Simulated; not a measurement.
Geometry optimisation, DFT LDA, scalar-relativistic, plane waves, PAW.

Input:

```yaml
crystal:
  lattice:
    - [6.22, 0.0, 0.0]
    - [-3.11, 5.386678, 0.0]
    - [0.0, 0.0, 17.39236]
  atoms:
    - { symbol: Al, position: [0.3333333, 0.1666667, 0.0574965] }
    - { symbol: Al, position: [0.1666667, 0.3333333, 0.2006628] }
    - { symbol: "N", position: [0.3333333, 0.1666667, 0.1668756] }
    - { symbol: "N", position: [0.1666667, 0.3333333, 0.3100419] }
    - { symbol: Al, position: [0.3333333, 0.6666667, 0.0574965] }
    - { symbol: Al, position: [0.1666667, 0.8333333, 0.2006628] }
    - { symbol: "N", position: [0.3333333, 0.6666667, 0.1668756] }
    - { symbol: "N", position: [0.1666667, 0.8333333, 0.3100419] }
    - { symbol: Al, position: [0.8333333, 0.1666667, 0.0574965] }
    - { symbol: Al, position: [0.6666667, 0.3333333, 0.2006628] }
    - { symbol: "N", position: [0.8333333, 0.1666667, 0.1668756] }
    - { symbol: "N", position: [0.6666667, 0.3333333, 0.3100419] }
    - { symbol: Al, position: [0.8333333, 0.6666667, 0.0574965] }
    - { symbol: Al, position: [0.6666667, 0.8333333, 0.2006628] }
    - { symbol: "N", position: [0.8333333, 0.6666667, 0.1668756] }
    - { symbol: "N", position: [0.6666667, 0.8333333, 0.3100419] }
    - { symbol: O, position: [0.650761, 0.8123775, 0.390537] }
    - { symbol: H, position: [0.7131986, 0.7027965, 0.4020363] }
    - { symbol: H, position: [0.7856794, 0.9752107, 0.4020363] }
basis:
  ecutwfc: 420.0
kpoints:
  mp_grid: { grid: [2, 2, 1] }
hamiltonian:
  xc: lda
  pseudopotentials: { kind: paw, paw: { folder: soft_1 } }
scf:
  occupations: { method: fermi_dirac, width: 0.02 }
  lower_state_search: "off"
relax:
  f_tol: 0.03
  max_steps: 60
  adjacent_minimum: "off"
  constraints: [{ sites: [0, 4, 8, 12] }]
```

Launched with:

```bash
$ dft run input.yaml --threads 1 --pin off --max-ram 3072MiB --backend cpu --events-out ev --progress --plain --runs-dir out
```

Question: Where does it end, and by what steps?

Answer: The run converged. Limits of this set-up: coarse k mesh, thin slab, slab without dipole correction, no dispersion correction for a molecule that may bind weakly, PAW files made for another functional. After 52 steps the energy has fallen by 15.215 eV; N8 moved furthest, 3.14 Å. Parted: Al6–N8 (1.90 → 4.15 Å), O17–H19 (0.96 → 2.30 Å). Joined: N4–Al6 (3.65 → 2.01 Å), N4–N16 (3.11 → 1.43 Å), N4–H19 (2.80 → 1.03 Å), N8–N12 (3.11 → 1.15 Å).

```
step  energy less start (eV)  largest force component (eV/Å)  accepted
   0                  0.0000                           2.052       yes
   2                 -1.4048                           1.624       yes
   4                 -3.6625                           3.710       yes
   6                 -8.1066                           1.596       yes
   8                 -9.7708                           2.953       yes
  10                -11.9875                           1.685       yes
  12                -12.6985                           1.213       yes
  14                -12.9810                           0.942       yes
  16                -13.8365                           1.605       yes
  18                -14.7087                           0.797       yes
  20                -14.8430                           1.386       yes
  22                -14.8978                           0.117       yes
  24                -14.9101                           0.210       yes
  26                -14.9147                           0.159       yes
  28                -14.9194                           0.166       yes
  30                -14.9317                           0.157       yes
  32                -14.9655                           1.129       yes
  34                -15.0275                           1.554       yes
  36                -15.1022                           1.019       yes
  38                -15.0895                           0.851        no
  40                -15.1355                           0.072       yes
  42                -15.1386                           0.072       yes
  44                -15.1501                           0.724       yes
  46                -15.1729                           0.883       yes
  48                -15.1986                           0.830       yes
  50                -15.2141                           0.067       yes
  52                -15.2148                           0.014       yes
```

```xyz
19
Lattice="6.2200 0.0000 0.0000 -3.1100 5.3867 0.0000 0.0000 0.0000 17.3924" Properties=species:S:1:pos:R:3
Al 1.555 0.898 1.000
Al 0.028 1.628 3.586
N 1.626 0.927 2.887
N 0.357 0.012 4.988
Al 0.000 3.591 1.000
Al -1.651 4.554 3.531
N -0.071 3.522 3.256
N -3.382 2.169 6.451
Al 4.665 0.898 1.000
Al 3.131 1.856 3.407
N 4.646 0.873 2.972
N 2.881 2.238 5.303
Al 3.110 3.591 1.000
Al 1.525 4.446 3.531
N 3.096 3.619 2.861
N 2.293 4.623 5.230
O 1.962 4.511 6.504
H 2.301 3.572 6.830
H 3.876 5.641 5.905
```

The run took 5.3 min on 1 thread of Arm Neoverse V2 (shared host), peak memory 0.61 GiB.
